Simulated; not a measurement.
# Ti3C2: energy landscapes

The task, for Ti3C2: compute the harmonic modes and freeze in mode 1 at growing amplitude.

Method: DFT r2SCAN, scalar-relativistic, plane waves, PAW.

1 further run of the same task is left out (set aside as unsound or not needed). Runs told in other sessions of the task aren't counted.

### Step 1. Starting point

It takes space group P6_3/mmc (No. 194, hexagonal). Conventional cell: a = 3.064 Å, b = 3.064 Å, c = 15.119 Å, α = 90.00°, β = 90.00°, γ = 120.00°. Ti (site symmetry 3m) has 3 C at 2.06 Å in its first shell of neighbours. Ti (site symmetry -3m) has 6 C at 2.19 Å in its first shell of neighbours. C (site symmetry 3m) is surrounded by 6 Ti at 2.06 to 2.19 Å.

As a file:

```xyz
10
Lattice="3.0640 0.0000 0.0000 -1.5320 2.6535 0.0000 0.0000 0.0000 15.1185" Properties=species:S:1:pos:R:3 pbc="T T T"
Ti    0.0000    1.7690   12.7630
Ti    1.5320    0.8845    5.2037
Ti    1.5320    0.8845    2.3555
Ti    0.0000    1.7690    9.9148
Ti    0.0000    0.0000    0.0000
Ti    0.0000    0.0000    7.5593
C     1.5320    0.8845   13.8208
C     0.0000    1.7690    6.2615
C     1.5320    0.8845    8.8570
C     0.0000    1.7690    1.2977
```

It goes back to an entry of the Materials Project, which need not be the stable form.

It is the result of an earlier relaxation at this level (volume 12.29 Å³/atom; gap on the mesh: none (metal)).

### Step 2. Zero of the scan

Input file input.yaml:

```yaml
crystal:
  lattice:
    - [3.0640472959, 0.0, 0.0]
    - [-1.5320236479, 2.6535427966, 0.0]
    - [0.0, 0.0, 15.1185181982]
  atoms:
    - { symbol: Ti, position: [0.3333333333, 0.6666666667, 0.8441961089] }
    - { symbol: Ti, position: [0.6666666667, 0.3333333333, 0.3441961089] }
    - { symbol: Ti, position: [0.6666666667, 0.3333333333, 0.1558038911] }
    - { symbol: Ti, position: [0.3333333333, 0.6666666667, 0.6558038911] }
    - { symbol: Ti, position: [0.0, 0.0, 0.0] }
    - { symbol: Ti, position: [0.0, 0.0, 0.5] }
    - { symbol: C, position: [0.6666666667, 0.3333333333, 0.9141626305] }
    - { symbol: C, position: [0.3333333333, 0.6666666667, 0.4141626305] }
    - { symbol: C, position: [0.6666666667, 0.3333333333, 0.5858373695] }
    - { symbol: C, position: [0.3333333333, 0.6666666667, 0.0858373695] }
basis:
  ecutwfc: 500
kpoints:
  mp_grid: { grid: [12, 12, 4] }
hamiltonian:
  xc: r2scan
scf:
  occupations: { method: gaussian, width: 0.15 }
output:
  forces: true
  stress: true
  eigenvalues: true
  write_density: true
  write_potential: true
  elf: true
  volumetric_format: npy
```

The run is started by

```sh
$ dft run input.yaml --threads 2 --pin off --max-ram 5120MiB --backend cpu --events-out ev --progress --plain --runs-dir out
```

The program printed:

```text
Warning: RAYON_NUM_THREADS=2 ignored (pool sized by the plan → 2); use --threads N
Engine: dft, x86_64-unknown-linux-gnu
Pseudopotentials: kind: paw
Pseudopotential: Ti, paw, valence charge 12, recommended cutoff 500 eV (meta_gga), Ti.paw
Pseudopotential: C, paw, valence charge 4, recommended cutoff 500 eV (meta_gga), C.paw
Functional definition: r2SCAN
  parameter k0 = 0.174
  parameter k1 = 0.065
  parameter a1 = 4.9479
  exchange = r2scan_x(k0 = k0, k1 = k1, a1 = a1)
  correlation = r2scan_c
Crystal: 10 atoms, lattice volume = 122.922 Å³
Basis set: ecut = 500 eV, 3151 PW (Γ), exchange–correlation on 96×96×480 points (64 copies of the dense FFT grid, shifted against one another)
Bands: 54, of which v1, the nominal top of the filled ones, is band 44 counted from 1 (43 counted from 0)
Symmetry: 24 space group operations
Space group: P63/mmc (ITA 194), of the structure as read, at distance tolerance 5.0e-5 Å
k-points: 57 of 576
Non-local potential: Ti, projectors of the file, l = 0: 3, l = 1: 2, l = 2: 3, l = 3: 1
Non-local potential: C, projectors of the file, l = 0: 2, l = 1: 2, l = 2: 1
PAW form: soft (Blöchl's): semilocal exchange-correlation on the pseudo side does not see the compensation charge
PAW frozen core: Ti, regenerated for the run's functional (the file was generated under x = pbe(κ = 0.804, μ = 0.2195149727645171), c = pbe(β = 0.06672455060314922))
PAW frozen core: C, regenerated for the run's functional (the file was generated under x = pbe(κ = 0.804, μ = 0.2195149727645171), c = pbe(β = 0.06672455060314922))
PAW one-centre angular grid: Ti, 590 points (default); XC on 160 Gauss nodes
PAW one-centre angular grid: C, 302 points (default); XC on 239 of its mesh's 2573 points in the sphere
Initial density: superposition of atomic densities (neutral atoms: chi_scale 0, normalization atom), corrected by the library's trained network
Initial wavefunctions: pseudopotential atomic-orbital guess
Functional: x = r2scan, c = r2scan; τ floored in thin density (d = 2e-4 eV/Å³)
SCF iter   1: F=—  HF=-16040.924432 eV  |F-HF|=—  |Δ(HF+E_count)|=         —  Δρ=1.73e-2  dr2=3.85e-1  dr2_τ=6.43e-1  ethr=1.77e-3  ⟨swp⟩=4.9  Hψ=11907  notcnv=0
preconditioner: auto → Kerker (q_TF=auto, 2.580 Å⁻¹)  [metal: Δε(μ)=0.042 eV  Ē_g=6.306 eV  σ=0.150 eV  W_gap=0.15  n_scr=42 (ndim 8)  ℏωp=21.2 eV  f_vac=0.000  D(μ)=2.36/eV (n_scr^D=8)]
SCF iter   2: F=—  HF=-16041.137014 eV  |F-HF|=—  |Δ(HF+E_count)|=   2.13e-1  Δρ=6.26e-3  dr2=3.77e-2  dr2_τ=6.47e-3  ethr=4.37e-4  ⟨swp⟩=3.0  Hψ=6525  notcnv=0  defer=144
SCF iter   3: F=—  HF=-16041.145311 eV  |F-HF|=—  |Δ(HF+E_count)|=   8.30e-3  Δρ=3.62e-3  dr2=1.26e-2  dr2_τ=6.66e-4  ethr=4.28e-5  ⟨swp⟩=2.0  Hψ=3629  notcnv=0  defer=144
SCF iter   4: F=—  HF=-16041.151283 eV  |F-HF|=—  |Δ(HF+E_count)|=   5.97e-3  Δρ=2.21e-3  dr2=1.30e-2  dr2_τ=6.35e-4  ethr=1.44e-5  ⟨swp⟩=2.2  Hψ=4415  notcnv=0  defer=144
SCF iter   5: F=—  HF=-16041.150533 eV  |F-HF|=—  |Δ(HF+E_count)|=   7.50e-4  Δρ=5.97e-4  dr2=5.59e-4  dr2_τ=1.83e-5  ethr=1.44e-5  ⟨swp⟩=2.0  Hψ=3554  notcnv=0  defer=144
SCF iter   6: F=—  HF=-16041.150584 eV  |F-HF|=—  |Δ(HF+E_count)|=   5.06e-5  Δρ=2.27e-4  dr2=1.59e-4  dr2_τ=1.09e-5  ethr=6.36e-7  ⟨swp⟩=2.0  Hψ=4072  notcnv=0  defer=144
SCF iter   7: F=—  HF=-16041.150577 eV  |F-HF|=—  |Δ(HF+E_count)|=   6.97e-6  Δρ=9.54e-5  dr2=3.27e-5  dr2_τ=4.92e-7  ethr=1.81e-7  ⟨swp⟩=1.8  Hψ=3244  notcnv=0  defer=144
SCF iter   8: F=—  HF=-16041.150487 eV  |F-HF|=—  |Δ(HF+E_count)|=   8.97e-5  Δρ=2.27e-5  dr2=2.13e-6  dr2_τ=4.71e-8  ethr=3.71e-8  ⟨swp⟩=2.0  Hψ=3931  notcnv=0  defer=144
SCF iter   9: F=—  HF=-16041.150487 eV  |F-HF|=—  |Δ(HF+E_count)|=   8.23e-8  Δρ=1.00e-5  dr2=2.29e-7  dr2_τ=8.50e-9  ethr=2.42e-9  ⟨swp⟩=2.0  Hψ=3799  notcnv=0  defer=144
SCF iter  10: F=-16041.150487 eV  HF=-16041.150487 eV  |F-HF|=2.64e-9  |Δ(HF+E_count)|=   7.86e-9  Δρ=1.42e-6  dr2=5.23e-9  dr2_τ=1.55e-10  ethr=1.14e-10  ⟨swp⟩=14.1  Hψ=19450  notcnv=0
SCF 1 converged in 10 iterations: F = -16041.150487 eV  dr2 = 5.23e-9
SCF converged after 10 iterations
Free energy (F): -16041.150487 eV
Harris-Foulkes:  -16041.150487 eV  (|F-HF|=2.64e-9)
Internal energy: -16041.122523 eV  (E = F + TS)
E sigma→0 (E₀):  -16041.136505 eV
Entropy (-TS):   -0.027964 eV (-2.796 meV/atom)
Fermi energy:    13.734997 eV
--- Per-component energies (eV) ---
  E_band       = -939.019721
  E_kinetic    = 2000.749493
  E_local      = -5726.871017  (includes V_loc(G=0)·N_el)
  E_nonlocal   = 140.956828
  E_hartree    = 2373.945015
  E_xc         = -755.140508
  E_vxc        = -1069.158069  (∫ρ·V_xc dr)
  E_paw        = -6739.632491  (= ΣΔE_a)
  E_vpaw       = -1101.118228  (= ΣTr[D̂ρ^β])
  E_aug_tail   = 0.000563  (compensation charges beyond the density's cutoff)
  E_vtau       = 68.529502  (kinetic-family band-sum trace: ∫τ·v_τ [+ j·A + Jᵃ·Aᵃ] dr)
  E_ewald      = -7333.510569
  E_core_change = -1.619838  (= ΣΔE_core)
  E_smearing   = -0.027964  (= −TS)
  E_closure    = 0.000000  (closes the sum)
  Σ components = -16041.150487   (vs F -16041.150487, Δ=0.00e0)
--- Forces (eV/Å), atoms counted from 1 ---
  atom   1  Ti     0.00000000    -0.00000000     0.00193509
  atom   2  Ti    -0.00000000     0.00000000     0.00193509
  atom   3  Ti    -0.00000000     0.00000000    -0.00193509
  atom   4  Ti     0.00000000    -0.00000000    -0.00193509
  atom   5  Ti     0.00000000     0.00000000    -0.00000000
  atom   6  Ti    -0.00000000    -0.00000000     0.00000000
  atom   7  C     -0.00000000     0.00000000    -0.00306099
  atom   8  C      0.00000000    -0.00000000    -0.00306099
  atom   9  C     -0.00000000     0.00000000     0.00306099
  atom  10  C      0.00000000    -0.00000000     0.00306099
  max |Σ_I F_I| component: 1.02e-16 eV/Å
--- Stress (GPa, compression-positive) ---
        0.004459       0.000000       0.000000
        0.000000       0.004459       0.000000
        0.000000       0.000000       0.046669
  P = ⅓ Tr σ = 0.0185 GPa (0.185 kbar)
--- Band table (eV; the first three rows and the last of 57) ---
  k-point 0: bands = ["-45.7295", "-45.7196", "-45.7049", "-45.6933", "-45.5446", "-45.5429", "-21.2931", "-21.1598", "-21.1515", "-20.9453", "-20.7281", "-20.7204", "-20.7204", "-20.7157", "-20.7157", "-20.7017", "-20.7017", "-20.6963", "-20.6963", "-20.6548", "-20.5586", "-20.5586", "-20.5579", "-20.5579", "0.6833", "0.7577", "2.1295", "2.2653", "7.3800", "7.8265", "9.5935", "10.4105", "10.4105", "10.4526", "10.4526", "10.6388", "11.3208", "11.5929", "11.5929", "11.6861", "11.6861", "11.8705", "14.0190", "14.1515", "14.1515", "14.2883", "14.2883", "14.2924", "15.0793", "15.0793", "15.1017", "15.1017", "15.3357", "15.3357"]
  k-point 1: bands = ["-45.7285", "-45.7218", "-45.7025", "-45.6946", "-45.5443", "-45.5431", "-21.2837", "-21.2125", "-21.0907", "-20.9693", "-20.7199", "-20.7199", "-20.7166", "-20.7166", "-20.7135", "-20.7008", "-20.7008", "-20.6970", "-20.6970", "-20.6630", "-20.5585", "-20.5585", "-20.5580", "-20.5580", "0.6935", "0.7460", "2.1499", "2.2458", "7.4340", "7.7450", "9.7290", "10.4163", "10.4163", "10.4278", "10.4461", "10.4461", "11.4721", "11.6067", "11.6067", "11.6725", "11.6725", "11.8250", "14.0566", "14.1681", "14.1681", "14.2500", "14.2637", "14.2637", "15.1119", "15.1119", "15.1175", "15.1175", "15.3339", "15.3339"]
  k-point 2: bands = ["-45.7256", "-45.7256", "-45.6980", "-45.6980", "-45.5437", "-45.5437", "-21.2562", "-21.2562", "-21.0248", "-21.0248", "-20.7184", "-20.7184", "-20.7184", "-20.7184", "-20.6987", "-20.6987", "-20.6987", "-20.6987", "-20.6854", "-20.6854", "-20.5582", "-20.5582", "-20.5582", "-20.5582", "0.7190", "0.7190", "2.1984", "2.1984", "7.5767", "7.5767", "10.0542", "10.0542", "10.4309", "10.4309", "10.4309", "10.4309", "11.6397", "11.6397", "11.6397", "11.6397", "11.6870", "11.6870", "14.1509", "14.1509", "14.2121", "14.2121", "14.2121", "14.2121", "15.1409", "15.1409", "15.1409", "15.1409", "15.3818", "15.3818"]
  k-point 56: bands = ["-45.6637", "-45.6637", "-45.6385", "-45.6385", "-45.4994", "-45.4994", "-21.1193", "-21.1193", "-21.0351", "-21.0351", "-21.0341", "-21.0341", "-20.9928", "-20.9928", "-20.9446", "-20.9446", "-20.9356", "-20.9356", "-20.7675", "-20.7675", "-20.7326", "-20.7326", "-20.6922", "-20.6922", "2.9792", "2.9792", "2.9864", "2.9864", "8.6856", "8.6856", "9.4441", "9.4441", "9.5730", "9.5730", "9.8150", "9.8150", "10.4829", "10.4829", "10.6808", "10.6808", "12.6193", "12.6193", "13.1828", "13.1828", "14.2542", "14.2542", "14.4967", "14.4967", "15.0400", "15.0400", "15.9831", "15.9831", "16.3612", "16.3612"]
```

Wall time 21 s (2 threads of AMD EPYC 7R43 (Zen 3), shared host); peak memory 0.93 GiB.

Density in a lattice plane of the grid's cell (edges 3.06 and 15.12 Å, at 0.333 of the third edge), which holds Ti and C.

Ten even steps from ' ' (0.10 e/Å³) to '@' (9.72 e/Å³):
```
        ..  
      ......
            
            
            
            
            
      ......
        ..  
            
            
            
      ==@@==
        ::  
            
        ::  
      ==@@==
            
            
            
```
Columns run along the first of these edges and rows up along the second, over one cell in 6 and 20 even steps from the bottom left corner. Atoms in the plane (fractional): Ti at (0.67, 0.34), Ti at (0.67, 0.16), C at (0.67, 0.91), C at (0.67, 0.59).

ELF in the same plane.

Ten even steps from '0' (0.07) to '9' (0.78):
```
404999
606929
021696
000242
656787
000242
021696
606929
404999
020141
444323
696121
041707
030474
686101
030474
041707
696121
444323
020141
```
Columns run along the first of these edges and rows up along the second, over one cell in 6 and 20 even steps from the bottom left corner. Atoms in the plane (fractional): Ti at (0.67, 0.34), Ti at (0.67, 0.16), C at (0.67, 0.91), C at (0.67, 0.59).

Both are smooth fields of the valence electrons: close to the nuclei they are not physical.

Outside the cores ELF peaks at 0.80 beside C, off the lines to its neighbours, 0.8 Å from C; 0.80 in the shell around C, 0.7 Å from C; 0.74 between the atoms, 2.3 Å from Ti.

The reference gives a free energy of -16041.1505 eV, pressure 0.02 GPa, largest force 0.003 eV/Å and gap on the mesh none (metal).

### Step 3. Harmonic modes of this cell

input.yaml: that of step 2 with these lines changed.

```diff
@@ -25,8 +25,8 @@
 output:
-  forces: true
-  stress: true
   eigenvalues: true
-  write_density: true
-  write_potential: true
-  elf: true
-  volumetric_format: npy
+phonons:
+  method: fd
+  supercell: [1, 1, 1]
+  amplitude: 0.02
+  eigenvectors: true
+  dielectric: false
```

The run is started by

```sh
$ dft run input.yaml --threads 2 --pin off --max-ram 5120MiB --backend cpu --events-out ev --progress --plain --runs-dir out
```

The program printed, cut to the lines that bear on the results:

```text
Warning: RAYON_NUM_THREADS=2 ignored (pool sized by the plan → 2); use --threads N
[...]
[... 4 set-up lines as earlier in the session ...]
[...]
Crystal: 10 atoms, lattice volume = 122.922 Å³
Basis set: ecut = 500 eV, 3151 PW (Γ), exchange–correlation on 120×120×600 points (125 copies of the dense FFT grid, shifted against one another)
Bands: 54, of which v1, the nominal top of the filled ones, is band 44 counted from 1 (43 counted from 0)
[... 1 set-up line as earlier in the session ...]
k-points: 57 of 576
[...]
SCF iter   1: F=—  HF=-16040.924418 eV  |F-HF|=—  |Δ(HF+E_count)|=         —  Δρ=1.73e-2  dr2=3.85e-1  dr2_τ=6.43e-1  ethr=1.77e-3  ⟨swp⟩=4.9  Hψ=11907  notcnv=0
[...]
Symmetry: 2 space group operations
[...]
  atom   8  C      0.00000000    -0.00000000    -0.00305523
[...]
--- Band table (eV; the first three rows and the last of 57) ---
[...]
--- Phonons: 5 displaced members + reference (amplitude 0.02 Å, Σ member SCF iterations 66) ---
  symmetry images taken by strict's conditions (phonons.symmetry_images: auto; settled by no image being taken that strict refuses)
  ASR residual: 4.089e-3 → 0.000e0 eV/Å²; symmetrization residual: 4.062e-3 eV/Å²
  largest component of a force at the reference: 3.1e-3 eV/Å
  ASR residual per site (eV/Å²): 4.09e-3 4.09e-3 4.09e-3 4.09e-3 1.83e-3 1.83e-3 3.20e-3 3.20e-3 3.20e-3 3.20e-3
  Γ frequencies (cm⁻¹): -39.49 -39.49 0.00 0.00 0.00 132.93 150.53 150.53 161.57 161.57 240.96 274.66 274.66 278.32 278.32 284.19 375.58 386.24 565.91 565.93 632.36 632.36 633.70 633.70 633.86 633.86 635.32 635.32 668.28 672.09
  density of states and harmonic sums: on the 23×23×4 q-mesh, interpolated from the force constants of a 1×1×1 supercell (no non-analytic term)
  largest difference from the sums on the solved wave vectors: F 4.50e-1 eV, S 8.78e-4 and C_V 4.28e-4 eV/K
[...]
```

It took 8 min on 2 threads of AMD EPYC 7R43 (Zen 3), shared host; peak memory 1.7 GiB.

The modes, lowest first (cm⁻¹, without the LO–TO term): 1: 39i, 2: 39i, 3: 0, 4: 0, 5: 0, 6: 133, 7: 151, 8: 151, 9: 162, 10: 162, 11: 241, 12: 275, 13: 275, 14: 278, 15: 278, 16: 284, 17: 376, 18: 386, 19: 566, 20: 566, 21: 632, 22: 632, 23: 634, 24: 634, 25: 634, 26: 634, 27: 635, 28: 635, 29: 668, 30: 672. Three modes near zero are the rigid translations.

### Step 4. Setting up a frozen normal mode

Mode 1 of the phonon run on this cell, counted from the lowest, is frozen in: each atom moves by x times its row below, so x is the largest displacement.

```
atom      ux     uy     uz
 Ti1  -1.000  0.000  0.000
 Ti2   1.000  0.000  0.000
 Ti3  -1.000  0.000  0.000
 Ti4   1.000  0.000  0.000
 Ti5  -0.934  0.000  0.000
 Ti6   0.934  0.000  0.000
  C7  -0.951  0.000  0.000
  C8   0.951  0.000  0.000
  C9   0.951  0.000  0.000
 C10  -0.951  0.000  0.000
```

### Step 5. Point x = -0.400 Å

Input file input.yaml:

```yaml
crystal:
  lattice:
    - [3.0640472959, 0.0, 0.0]
    - [-1.5320236479, 2.6535427966, 0.0]
    - [0.0, 0.0, 15.1185181982]
  atoms:
    - { symbol: Ti, position: [0.4638796211, 0.6666666667, 0.8441961089] }
    - { symbol: Ti, position: [0.5361203789, 0.3333333333, 0.3441961089] }
    - { symbol: Ti, position: [0.7972129544, 0.3333333333, 0.1558038911] }
    - { symbol: Ti, position: [0.2027870456, 0.6666666667, 0.6558038911] }
    - { symbol: Ti, position: [0.1219494218, 0.0, 0.0] }
    - { symbol: Ti, position: [-0.1219494218, 0.0, 0.5] }
    - { symbol: C, position: [0.7908218664, 0.3333333333, 0.9141626305] }
    - { symbol: C, position: [0.2091781336, 0.6666666667, 0.4141626305] }
    - { symbol: C, position: [0.5425114669, 0.3333333333, 0.5858373695] }
    - { symbol: C, position: [0.4574885331, 0.6666666667, 0.0858373695] }
basis:
  ecutwfc: 500
kpoints:
  mp_grid: { grid: [12, 12, 4] }
hamiltonian:
  xc: r2scan
scf:
  occupations: { method: gaussian, width: 0.15 }
output:
  forces: true
  stress: true
  eigenvalues: true
```

The run is started by

```sh
$ dft run input.yaml --threads 2 --pin off --max-ram 5120MiB --backend cpu --events-out ev --progress --plain --runs-dir out
```

The program printed, cut to the lines that bear on the results:

```text
Warning: RAYON_NUM_THREADS=2 ignored (pool sized by the plan → 2); use --threads N
[...]
[... 4 set-up lines as earlier in the session ...]
[...]
Crystal: 10 atoms, lattice volume = 122.922 Å³
Basis set: ecut = 500 eV, 3151 PW (Γ), exchange–correlation on 96×96×480 points (64 copies of the dense FFT grid, shifted against one another)
Bands: 54, of which v1, the nominal top of the filled ones, is band 44 counted from 1 (43 counted from 0)
Symmetry: 4 space group operations
Space group: C2221 (ITA 20), of the structure as read, at distance tolerance 5.0e-5 Å
k-points: 129 of 576 (time reversal used)
[...]
SCF converged after 9 iterations
Free energy (F): -16041.262388 eV
[...]
E sigma→0 (E₀):  -16041.240251 eV
Entropy (-TS):   -0.044275 eV (-4.428 meV/atom)
Fermi energy:    13.621850 eV
[...]
--- Forces (eV/Å), atoms counted from 1 ---
  atom   1  Ti    -0.01703559    -0.01582774    -0.21362525
  atom   2  Ti     0.01703559     0.01582774    -0.21362525
  atom   3  Ti    -0.01703559     0.01582774     0.21362525
  atom   4  Ti     0.01703559    -0.01582774     0.21362525
  atom   5  Ti     0.11215775    -0.00000000     0.00000000
  atom   6  Ti    -0.11215775     0.00000000     0.00000000
  atom   7  C      0.07062147     0.02100629    -0.00923734
  atom   8  C     -0.07062147    -0.02100629    -0.00923734
[...]
--- Stress (GPa, compression-positive) ---
        2.212709      -0.000000       0.000000
       -0.000000       0.251004       0.000000
        0.000000       0.000000      -1.419975
  P = ⅓ Tr σ = 0.3479 GPa (3.479 kbar)
--- Band table (eV; the first three rows and the last of 129) ---
[...]
```

Wall time 50 s (2 threads of AMD EPYC 7R43 (Zen 3), shared host); peak memory 1.2 GiB.

### Step 6. Point x = 0.300 Å

Input file input.yaml:

```yaml
crystal:
  lattice:
    - [3.0640472959, 0.0, 0.0]
    - [-1.5320236479, 2.6535427966, 0.0]
    - [0.0, 0.0, 15.1185181982]
  atoms:
    - { symbol: Ti, position: [0.2354236175, 0.6666666667, 0.8441961089] }
    - { symbol: Ti, position: [0.7645763825, 0.3333333333, 0.3441961089] }
    - { symbol: Ti, position: [0.5687569508, 0.3333333333, 0.1558038911] }
    - { symbol: Ti, position: [0.4312430492, 0.6666666667, 0.6558038911] }
    - { symbol: Ti, position: [-0.0914620663, 0.0, 0.0] }
    - { symbol: Ti, position: [0.0914620663, 0.0, 0.5] }
    - { symbol: C, position: [0.5735502669, 0.3333333333, 0.9141626305] }
    - { symbol: C, position: [0.4264497331, 0.6666666667, 0.4141626305] }
    - { symbol: C, position: [0.7597830665, 0.3333333333, 0.5858373695] }
    - { symbol: C, position: [0.2402169335, 0.6666666667, 0.0858373695] }
basis:
  ecutwfc: 500
kpoints:
  mp_grid: { grid: [12, 12, 4] }
hamiltonian:
  xc: r2scan
scf:
  occupations: { method: gaussian, width: 0.15 }
output:
  forces: true
  stress: true
  eigenvalues: true
```

The run is started by

```sh
$ dft run input.yaml --threads 2 --pin off --max-ram 5120MiB --backend cpu --events-out ev --progress --plain --runs-dir out
```

The program printed, cut to the lines that bear on the results:

```text
[...]
SCF converged after 9 iterations
Free energy (F): -16041.221396 eV
[...]
E sigma→0 (E₀):  -16041.203585 eV
Entropy (-TS):   -0.035621 eV (-3.562 meV/atom)
Fermi energy:    13.673465 eV
[...]
--- Forces (eV/Å), atoms counted from 1 ---
  atom   1  Ti    -0.02447809    -0.01047029    -0.12283412
  atom   2  Ti     0.02447809     0.01047029    -0.12283412
  atom   3  Ti    -0.02447809     0.01047029     0.12283412
  atom   4  Ti     0.02447809    -0.01047029     0.12283412
  atom   5  Ti    -0.07896394     0.00000000     0.00000000
  atom   6  Ti     0.07896394    -0.00000000     0.00000000
  atom   7  C     -0.04045329     0.01400110    -0.00814025
  atom   8  C      0.04045329    -0.01400110    -0.00814025
[...]
--- Stress (GPa, compression-positive) ---
        1.267511      -0.000000       0.000000
       -0.000000       0.141347      -0.000000
        0.000000       0.000000      -0.888099
  P = ⅓ Tr σ = 0.1736 GPa (1.736 kbar)
--- Band table (eV; the first three rows and the last of 129) ---
[...]
```

It took 50 s on 2 threads of AMD EPYC 7R43 (Zen 3), shared host; peak memory 1.2 GiB.

[end of part 1 of 2]
